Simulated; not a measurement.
# CdTe: relaxing cell and atoms

The task, for CdTe: 2 runs in a chain (relaxing cell and atoms).

Program: the unnamed code. Level of theory: DFT HSE06, scalar-relativistic, plane waves, PAW. These are calculated values, not measurements.

## Step 1: The system as given

The structure is trigonal, space group P3_121 (No. 152). Conventional cell: a = 4.625 Å, b = 4.625 Å, c = 10.500 Å, α = 90.00°, β = 90.00°, γ = 120.00°. Around Cd (site symmetry 2) lie 4 Te at 2.89 to 2.91 Å. Te (site symmetry 2) has 4 Cd at 2.89 to 2.91 Å as nearest neighbours.

Coordinates:

```cif
data_structure
_symmetry_space_group_name_H-M 'P 1'
_symmetry_Int_Tables_number 1
_cell_length_a 4.6247
_cell_length_b 4.6247
_cell_length_c 10.5000
_cell_angle_alpha 90.000
_cell_angle_beta 90.000
_cell_angle_gamma 120.000
_cell_volume 194.48
loop_
_atom_site_label
_atom_site_type_symbol
_atom_site_fract_x
_atom_site_fract_y
_atom_site_fract_z
_atom_site_occupancy
Cd1 Cd 0.00000 0.49363 0.66667 1
Cd2 Cd 0.50637 0.50637 0.00000 1
Cd3 Cd 0.49363 0.00000 0.33333 1
Te1 Te 0.00000 0.49712 0.16667 1
Te2 Te 0.50288 0.50288 0.50000 1
Te3 Te 0.49712 0.00000 0.83333 1
```

The structure rests on an entry of the Materials Project (structure only); cell or positions may have been set otherwise for this series.

## Step 2: Cell and atoms relaxed at 4 GPa

input.yaml reads:

```yaml
crystal:
  lattice:
    - [4.6246684451, 0.0, 0.0]
    - [-2.3123342226, 4.0050803575, 0.0]
    - [0.0, 0.0, 10.499976]
  atoms:
    - { symbol: Cd, position: [0.0, 0.493627, 0.66666667] }
    - { symbol: Cd, position: [0.506373, 0.506373, 0.0] }
    - { symbol: Cd, position: [0.493627, 0.0, 0.33333333] }
    - { symbol: Te, position: [0.0, 0.497123, 0.16666667] }
    - { symbol: Te, position: [0.502877, 0.502877, 0.5] }
    - { symbol: Te, position: [0.497123, 0.0, 0.83333333] }
scf:
  occupations: { method: gaussian, width: 0.03 }
output:
  forces: true
  stress: true
  eigenvalues: true
  write_density: true
  write_potential: true
  elf: true
  volumetric_format: npy
hamiltonian:
  xc: hse06
basis:
  ecutwfc: 450
kpoints:
  mp_grid: { grid: [6, 6, 3] }
relax:
  f_tol: 0.005
  max_steps: 60
  cell: { stress_tol: 0.03, p_target: 4 }
```

Started as:

```console
dft run input.yaml --threads 4 --pin off --max-ram 10240MiB --backend cpu --events-out ev --progress --plain --runs-dir out
```

The log of the run:

```text
Warning: RAYON_NUM_THREADS=4 ignored (pool sized by the plan → 4); use --threads N
Engine: dft, x86_64-unknown-linux-gnu
Pseudopotentials: kind: paw
Pseudopotential: Cd, paw, valence charge 20, recommended cutoff 420 eV (normal), Cd.paw
Pseudopotential: Te, paw, valence charge 16, recommended cutoff 420 eV (normal), Te.paw
Functional definition: HSE06
  parameter a = 0.25
  parameter omega = 0.11/bohr
  exchange = pbe_x - a*pbe_x_sr(omega) + a*exact_x_sr(omega)
  correlation = pbe_c
Crystal: 6 atoms, lattice volume = 194.482 Å³
Basis set: ecut = 450 eV, 4123 PW (Γ), exchange–correlation on 64×64×150 points (8 copies of the dense FFT grid, shifted against one another)
Bands: 65, of which v1, the nominal top of the filled ones, is band 54 counted from 1 (53 counted from 0)
Symmetry: 6 space group operations
Space group: P3121 (ITA 152), of the structure as read, at distance tolerance 5.8e-5 Å
k-points: 17 of 108 (time reversal used)
Non-local potential: Cd, projectors of the file, l = 0: 3, l = 1: 2, l = 2: 2, l = 3: 1
Non-local potential: Te, projectors of the file, l = 0: 2, l = 1: 2, l = 2: 2, l = 3: 2
PAW form: soft (Blöchl's): semilocal exchange-correlation on the pseudo side does not see the compensation charge
PAW frozen core: Cd, regenerated for the run's functional, and the local potential with it (the file was generated under x = pbe(κ = 0.804, μ = 0.2195149727645171), c = pbe(β = 0.06672455060314922))
PAW frozen core: Te, regenerated for the run's functional, and the local potential with it (the file was generated under x = pbe(κ = 0.804, μ = 0.2195149727645171), c = pbe(β = 0.06672455060314922))
PAW one-centre angular grid: Cd, 590 points (default); XC on 64 Gauss nodes
PAW one-centre angular grid: Te, 590 points (default); XC on 64 Gauss nodes
Initial density: superposition of atomic densities (neutral atoms: chi_scale 0, normalization atom), corrected by the library's trained network
Initial wavefunctions: pseudopotential atomic-orbital guess
Functional: x = pbe(κ = 0.804, μ = 0.2195149727645171), c = pbe(β = 0.06672455060314922), warm-up for x = pbe(κ = 0.804, μ = 0.2195149727645171) + 0.25 (exact − pbe) at short range (hse, ω = 0.20786987370883472 Å⁻¹), c = pbe(β = 0.06672455060314922); HSE06 as pw.x's `hse` composes it (authors' and Libxc's form: `xc: wpbeh`)
SCF iter   1: F=—  HF=-45705.371533 eV  |F-HF|=—  |Δ(HF+E_count)|=         —  Δρ=1.49e-3  dr2=5.53e-3  ethr=1.77e-3  ⟨swp⟩=10.2  Hψ=4705  notcnv=0
preconditioner: auto → Kerker (q_TF=auto, 2.474 Å⁻¹)  [metal: Δε(μ)=0.027 eV  Ē_g=10.940 eV  σ=0.030 eV  W_gap=0.48  n_scr=50 (ndim 8)  ℏωp=19.6 eV  f_vac=0.062  D(μ)=0.63/eV (n_scr^D=2)]
SCF iter   2: F=—  HF=-45705.372094 eV  |F-HF|=—  |Δ(HF+E_count)|=   5.60e-4  Δρ=7.84e-4  dr2=2.09e-3  ethr=5.12e-6  ⟨swp⟩=5.8  Hψ=3085  notcnv=0  defer=26
preconditioner: auto → none  [insulator: Δε(μ)=0.034 eV  Ē_g=10.945 eV  σ=0.030 eV  W_gap=0.58  n_scr=50 (ndim 8)  ℏωp=19.6 eV  f_vac=0.063  D(μ)=0.55/eV (n_scr^D=2)]
SCF iter   3: F=—  HF=-45705.372290 eV  |F-HF|=—  |Δ(HF+E_count)|=   1.96e-4  Δρ=4.81e-4  dr2=5.21e-4  ethr=1.93e-6  ⟨swp⟩=4.1  Hψ=2591  notcnv=0  defer=9
iter 4 solved again at ethr=1.67e-8 eV; its pass at ethr=4.82e-7 eV (dr2=1.81e-5 eV) is discarded
SCF iter   4: F=—  HF=-45705.372127 eV  |F-HF|=—  |Δ(HF+E_count)|=   1.63e-4  Δρ=1.00e-4  dr2=1.82e-5  ethr=1.67e-8  ⟨swp⟩=2.6  Hψ=4580  notcnv=0  defer=1
SCF iter   5: F=—  HF=-45705.372114 eV  |F-HF|=—  |Δ(HF+E_count)|=   1.23e-5  Δρ=2.08e-5  dr2=6.52e-7  ethr=1.67e-8  ⟨swp⟩=3.1  Hψ=2441  notcnv=0  defer=1
SCF iter   6: F=—  HF=-45705.372179 eV  |F-HF|=—  |Δ(HF+E_count)|=   6.45e-5  Δρ=2.49e-6  dr2=1.16e-8  ethr=6.04e-10  ⟨swp⟩=3.5  Hψ=2293  notcnv=0  defer=1
SCF iter   7: F=—  HF=-45705.372179 eV  |F-HF|=—  |Δ(HF+E_count)|=   7.65e-9  Δρ=5.94e-7  dr2=5.39e-10  ethr=1.07e-11  ⟨swp⟩=4.0  Hψ=3143  notcnv=0
SCF iter   8: F=—  HF=-45705.372179 eV  |F-HF|=—  |Δ(HF+E_count)|=  2.18e-10  Δρ=1.78e-7  dr2=6.15e-11  ethr=2.65e-12 (applied; sched 1.00e-12)  ⟨swp⟩=3.0  Hψ=2102  notcnv=0
SCF iter   9: F=-45705.372179 eV  HF=-45705.372179 eV  |F-HF|=1.46e-11  |Δ(HF+E_count)|=  4.37e-11  Δρ=4.58e-8  dr2=5.70e-12  ethr=2.53e-12 (applied; sched 1.00e-12)  ⟨swp⟩=2.0  Hψ=2026  notcnv=0
SCF 1 converged in 9 iterations: F = -45705.372179 eV  dr2 = 5.70e-12
[... 2 lines left out ...]
Functional: x = pbe(κ = 0.804, μ = 0.2195149727645171) + 0.25 (exact − pbe) at short range (hse, ω = 0.20786987370883472 Å⁻¹), c = pbe(β = 0.06672455060314922); HSE06 as pw.x's `hse` composes it (authors' and Libxc's form: `xc: wpbeh`)
Exchange kernel: α = 0.2500, screened, ω = 0.2079 Å⁻¹, Wigner–Seitz truncation, v(0) = 1046.9186 eV·Å³, q-mesh 6×6×3, nearest image of the exchange supercell L = 27.75 Å, pair-density grid 24×24×48, without the augmentation charges, whose exchange is taken in its separable form by FFT convolution over the k-point mesh (sized by the pseudopotential files, 30×30×75 at the most), smooth part of the exact exchange by density-matrix convolution
Frozen-core exchange: fock
[... 8 lines left out ...]
SCF 2 stopped early in 6 iterations: F = -45730.211220 eV  dr2 = 6.94e-6
  Residual-converged pass: ⟨swp⟩=4.1  Hψ=3388  notcnv=0  max |occ|·‖R‖ = 6.3e-6 eV (tolerance 6.7e-6 eV)  dr2=7.23e-6  dr2_onsite=3.84e-7  max |Δocc| = 3.6e-81
hybrid outer 1: dexx = +3.141e-2 eV, tail = 2.34e-4 eV
Exchange kernel: α = 0.2500, screened, ω = 0.2079 Å⁻¹, Wigner–Seitz truncation, v(0) = 1046.9186 eV·Å³, q-mesh 6×6×3, nearest image of the exchange supercell L = 27.75 Å, pair-density grid 24×24×48, without the augmentation charges, whose exchange is taken in its separable form by FFT convolution over the k-point mesh (sized by the pseudopotential files, 30×30×75 at the most), smooth part of the exact exchange by density-matrix convolution
Frozen-core exchange: fock
[... 8 lines left out ...]
SCF 3 stopped early in 7 iterations: F = -45730.211603 eV  dr2 = 6.53e-11
  Residual-converged pass: ⟨swp⟩=3.0  Hψ=2644  notcnv=0  max |occ|·‖R‖ = 4.1e-7 eV (tolerance 5.2e-7 eV)  dr2=6.39e-11  dr2_onsite=5.38e-13  max |Δocc| = 1.2e-84
hybrid outer 2: dexx = +1.390e-6 eV, tail = 7.69e-8 eV, Δε = 3.03e-3 eV (about 9.36e-5 eV left of the loop's levels), ΔF = 4.02e-4 eV/Å (tail 1.80e-4)
Exchange kernel: α = 0.2500, screened, ω = 0.2079 Å⁻¹, Wigner–Seitz truncation, v(0) = 1046.9186 eV·Å³, q-mesh 6×6×3, nearest image of the exchange supercell L = 27.75 Å, pair-density grid 24×24×48, without the augmentation charges, whose exchange is taken in its separable form by FFT convolution over the k-point mesh (sized by the pseudopotential files, 30×30×75 at the most), smooth part of the exact exchange by density-matrix convolution
Frozen-core exchange: fock
[... 3 lines left out ...]
SCF 4 converged in 3 iterations: F = -45730.211604 eV  dr2 = 1.16e-11
  Residual-converged pass: ⟨swp⟩=5.0  Hψ=4012  notcnv=0  max |occ|·‖R‖ = 8.2e-9 eV (tolerance 1.0e-8 eV)  dr2=1.19e-11  dr2_onsite=1.58e-12  max |Δocc| = 1.6e-86
hybrid outer 3: dexx = +1.267e-9 eV, tail = 6.92e-11 eV, Δε = 1.62e-4 eV (about 7.27e-6 eV left of the loop's levels), ΔF = 2.15e-5 eV/Å (tail 1.03e-5)
relax step   1: F+E_penalty+E_count = -45730.21160351 eV  Δ(F+E_penalty+E_count) = +0.000e0 eV  max|allowed force component| = 1.256e-2 eV/Å  Δτ_max = 0.0000 Å  P = -1.317 GPa  Ω = 194.482 Å³  (25 SCF iters, accepted)
[... from here on, the SCF cycles and remarks between the steps are left out, and one step in 2 is shown ...]
relax step   2: F+E_penalty+E_count = -45729.87259780 eV  Δ(F+E_penalty+E_count) = +3.390e-1 eV  max|allowed force component| = 2.071e-2 eV/Å  Δτ_max = 0.0016 Å  P = +6.684 GPa  Ω = 168.112 Å³  energy of the carried Pulay correction = +1.514e-2 eV  (19 SCF iters, accepted)
relax step   4: F+E_penalty+E_count = -45730.09063683 eV  Δ(F+E_penalty+E_count) = +2.731e-2 eV  max|allowed force component| = 4.755e-3 eV/Å  Δτ_max = 0.0018 Å  P = +3.971 GPa  Ω = 174.753 Å³  energy of the carried Pulay correction = +1.100e-2 eV  (15 SCF iters, accepted)
relax step   6: F+E_penalty+E_count = -45730.08260546 eV  Δ(F+E_penalty+E_count) = +5.714e-3 eV  max|allowed force component| = 1.513e-2 eV/Å  Δτ_max = 0.0201 Å  P = +4.068 GPa  Ω = 174.412 Å³  energy of the carried Pulay correction = +1.120e-2 eV  (17 SCF iters, accepted)
relax step   8: F+E_penalty+E_count = -45730.01545733 eV  Δ(F+E_penalty+E_count) = +1.930e-2 eV  max|allowed force component| = 8.686e-2 eV/Å  Δτ_max = 0.0555 Å  P = +4.124 GPa  Ω = 171.475 Å³  energy of the carried Pulay correction = +1.301e-2 eV  (18 SCF iters, accepted)
relax step  10: F+E_penalty+E_count = -45730.03982536 eV  Δ(F+E_penalty+E_count) = -4.181e-3 eV  max|allowed force component| = 3.834e-3 eV/Å  Δτ_max = 0.0025 Å  P = +3.959 GPa  Ω = 172.313 Å³  energy of the carried Pulay correction = +1.249e-2 eV  (14 SCF iters, accepted)
relax step  12: F+E_penalty+E_count = -45730.02677579 eV  Δ(F+E_penalty+E_count) = +1.009e-2 eV  max|allowed force component| = 2.130e-4 eV/Å  Δτ_max = 0.0000 Å  P = +3.957 GPa  Ω = 172.186 Å³  stress off target by 4.93e-2 GPa  SCF on the basis re-selected at this cell (its energy is not comparable with the rows above)  (13 SCF iters)
relax step  14: F+E_penalty+E_count = -45730.02032209 eV  Δ(F+E_penalty+E_count) = +9.195e-4 eV  max|allowed force component| = 1.206e-3 eV/Å  Δτ_max = 0.0057 Å  P = +3.989 GPa  Ω = 171.920 Å³  energy of the carried Pulay correction = +1.621e-4 eV  (18 SCF iters, accepted)
relax step  15: F+E_penalty+E_count = -45730.02007766 eV  Δ(F+E_penalty+E_count) = +2.444e-4 eV  max|allowed force component| = 1.204e-3 eV/Å  Δτ_max = 0.0000 Å  P = +3.988 GPa  Ω = 171.920 Å³  stress off target by 1.77e-2 GPa  SCF on the basis re-selected at this cell (its energy is not comparable with the rows above)  (7 SCF iters)
[... 1 line left out ...]
hybrid SCF converged: 2 outer / 7 inner (+0 warm-up), last move |dexx| = 1.01e-11 eV, tail = 1.02e-11 eV
Stability not checked: this state was not tested for a lower state beside it, because the functional holds exact exchange (a hybrid, or Hartree-Fock), whose exchange loop this test does not read (fock_operator; see scf.lower_state_search)
Free energy (F): -45730.020078 eV
Frozen-core exchange: fock
Harris-Foulkes:  -45730.020078 eV  (|F-HF|=7.28e-12)
Internal energy: -45730.020078 eV  (E = F + TS)
E sigma→0 (E₀):  -45730.020078 eV
Fermi energy:    10.299641 eV
--- Per-component energies (eV) ---
  E_band       = -2394.477417
  E_kinetic    = 2062.836098
  E_local      = -14262.017773  (includes V_loc(G=0)·N_el)
  E_nonlocal   = -832.323685
  E_hartree    = 7334.080989
  E_xc         = -725.150913
  E_vxc        = -779.898513  (∫ρ·V_xc dr)
  E_exx        = -400.656285  (= α·E_x^exact, valence–valence)
  E_paw        = -26045.542273  (= ΣΔE_a)
  E_vpaw       = -2449.922938  (= ΣTr[D̂ρ^β])
  E_aug_tail   = -0.000031  (compensation charges beyond the density's cutoff)
  E_ewald      = -12858.898063
  E_core_change = -2.348144  (= ΣΔE_core)
  E_smearing   = -0.000000  (= −TS)
  E_closure    = 0.000002  (closes the sum)
  Σ components = -45730.020078   (vs F -45730.020078, Δ=0.00e0)
--- Forces (eV/Å), atoms counted from 1 ---
  atom   1  Cd    -0.00005096     0.00008827     0.00000000
  atom   2  Cd    -0.00005096    -0.00008827    -0.00000000
  atom   3  Cd     0.00010193     0.00000000     0.00000000
  atom   4  Te    -0.00060184     0.00104241     0.00000000
  atom   5  Te    -0.00060184    -0.00104241     0.00000000
  atom   6  Te     0.00120368     0.00000000     0.00000000
  max |Σ_I F_I| component: 1.86e-17 eV/Å
--- Stress (GPa, compression-positive) ---
        3.990325       0.000000       0.000000
        0.000000       3.990325       0.000000
        0.000000       0.000000       3.982316
  P = ⅓ Tr σ = 3.9877 GPa (39.877 kbar)
--- Band table (eV; the first three rows and the last of 17) ---
[... 4 lines left out ...]
--- Relaxed structure (13 steps of the walk, 13 accepted, 2 SCFs on fresh bases) ---
  F+E_penalty+E_count = -45730.02007766 eV   max|allowed force component| = 1.204e-3 eV/Å   (the final SCF, on the basis selected at the relaxed cell)
  cell:  # Å, volume = 171.9198 Å³
    - [4.4026058176711516, 2.7481402569821304e-11, -3.0620003532601833e-17]
    - [-2.2013029088593754, 3.812768480938638, 1.5310001766368096e-17]
    - [-6.952050855761677e-17, -2.578122730273122e-28, 10.24178395517808]
  atoms:
    - { symbol: Cd, position: [6.603832709582937e-17, 0.429286730914154, 0.6666666666666666] }
    - { symbol: Cd, position: [0.5707132690858461, 0.5707132690858462, 1.2920899894083726e-18] }
    - { symbol: Cd, position: [0.429286730914154, 6.312373573699348e-19, 0.3333333333333333] }
    - { symbol: Te, position: [3.03873695817718e-17, 0.45960266432951324, 0.16666666666666666] }
    - { symbol: Te, position: [0.5403973356704868, 0.5403973356704866, 0.5] }
    - { symbol: Te, position: [0.4596026643295132, 1.0417161199477585e-18, 0.8333333333333334] }
```

Wall time 29 min (4 threads of Intel Xeon Platinum 8375C at 2.90GHz (Ice Lake), shared host); peak memory 6.3 GiB.

Relaxation path:

| step | energy from step 1 (eV/cell) | largest force component (eV/Å) | pressure (GPa) | volume (Å³) |
| --- | --- | --- | --- | --- |
| 1 | 0.0000 | 0.0126 | -1.32 | 194.48 |
| 2 | 0.3390 | 0.0207 | 6.68 | 168.11 |
| 3 | 0.0937 | 0.0033 | 3.56 | 175.95 |
| 4 | 0.1210 | 0.0048 | 3.97 | 174.75 |
| 5 | 0.1233 | 0.0055 | 4.00 | 174.66 |
| 6 | 0.1290 | 0.0151 | 4.07 | 174.41 |
| 7 | 0.1768 | 0.0938 | 4.11 | 172.33 |
| 8 | 0.1961 | 0.0869 | 4.12 | 171.47 |
| 9 | 0.1760 | 0.0112 | 4.00 | 172.15 |
| 10 | 0.1718 | 0.0038 | 3.96 | 172.31 |
| 11 | 0.1747 | 0.0001 | 4.00 | 172.19 |
| 12 | 0.1848 | 0.0002 | 3.96 | 172.19 |
| 13 | 0.1904 | 0.0014 | 4.01 | 171.96 |
| 14 | 0.1913 | 0.0012 | 3.99 | 171.92 |
| 15 | 0.1915 | 0.0012 | 3.99 | 171.92 |

Step 1 is the start. Steps 12, 15 each repeat the geometry before them on a plane-wave basis chosen anew, so the energy can jump there without any move.

«Before» is this run's own start.

|  | before | after | change |
| --- | --- | --- | --- |
| a (Å) | 4.625 | 4.403 | -4.8 % |
| b (Å) | 4.625 | 4.403 | -4.8 % |
| c (Å) | 10.500 | 10.242 | -2.5 % |
| volume (Å³/atom) | 32.41 | 28.65 | -11.6 % |
| shortest distance (Å) | 2.894 | 2.766 | -4.4 % |
| space group (0.01 Å) | P3_121 | P3_121 | same |

Forces and stress were held to the start's 6 operations: a distortion of lower symmetry was not tested.

Density in a lattice plane of the grid's cell (edges 4.40 and 10.24 Å, at 0.000 of the third edge), which holds Cd and Te.

Values in e/Å³, 12 rows by 6 columns:
```
 0.04  0.14  0.58  0.99  0.34  0.08
 0.04  0.27  5.03 14.71  0.78  0.11
 0.04  0.14  0.56  0.84  0.34  0.08
 0.03  0.04  0.07  0.10  0.09  0.06
 0.04  0.03  0.03  0.03  0.05  0.06
 0.05  0.05  0.06  0.07  0.08  0.08
 0.04  0.10  0.85  1.10  0.16  0.06
 0.03  0.26 12.35 16.93  0.48  0.04
 0.04  0.10  0.74  0.94  0.16  0.06
 0.04  0.05  0.06  0.07  0.08  0.08
 0.04  0.03  0.03  0.03  0.05  0.06
 0.03  0.04  0.07  0.10  0.09  0.06
```
Columns run along the first of these edges and rows up along the second, over one cell in 6 and 12 even steps from the bottom left corner. Atoms in the plane (fractional): Cd at (0.43, 0.33), Te at (0.46, 0.83).

ELF in the same plane.

Ten even steps from ' ' (0.02) to '@' (0.83):
```
  ..**########**--..
  ==%%**==--++%%**..
  **##==    --**##..
  **%%++    --**##..
  --%%##++++**%%++..
    ==**####**==::  
      ..........    
                    
              ......
    ..........--==::
    ..........::--::
    ..--++==::......
  ..::**@@%%==..    
  ..::++%%##==....  
    ..::----....::..
    ..........--==::
      ..    ..----::
              ......
                    
      ::------....  
```
Columns run along the first of these edges and rows up along the second, over one cell in 10 and 20 even steps from the bottom left corner. Atoms in the plane (fractional): Cd at (0.43, 0.33), Te at (0.46, 0.83).

Both are smooth fields of the valence electrons: close to the nuclei they are not physical.

Outside the cores ELF peaks at 0.75 beside Te, off the lines to its neighbours, 1.4 Å from Te.

[end of part 1 of 2]
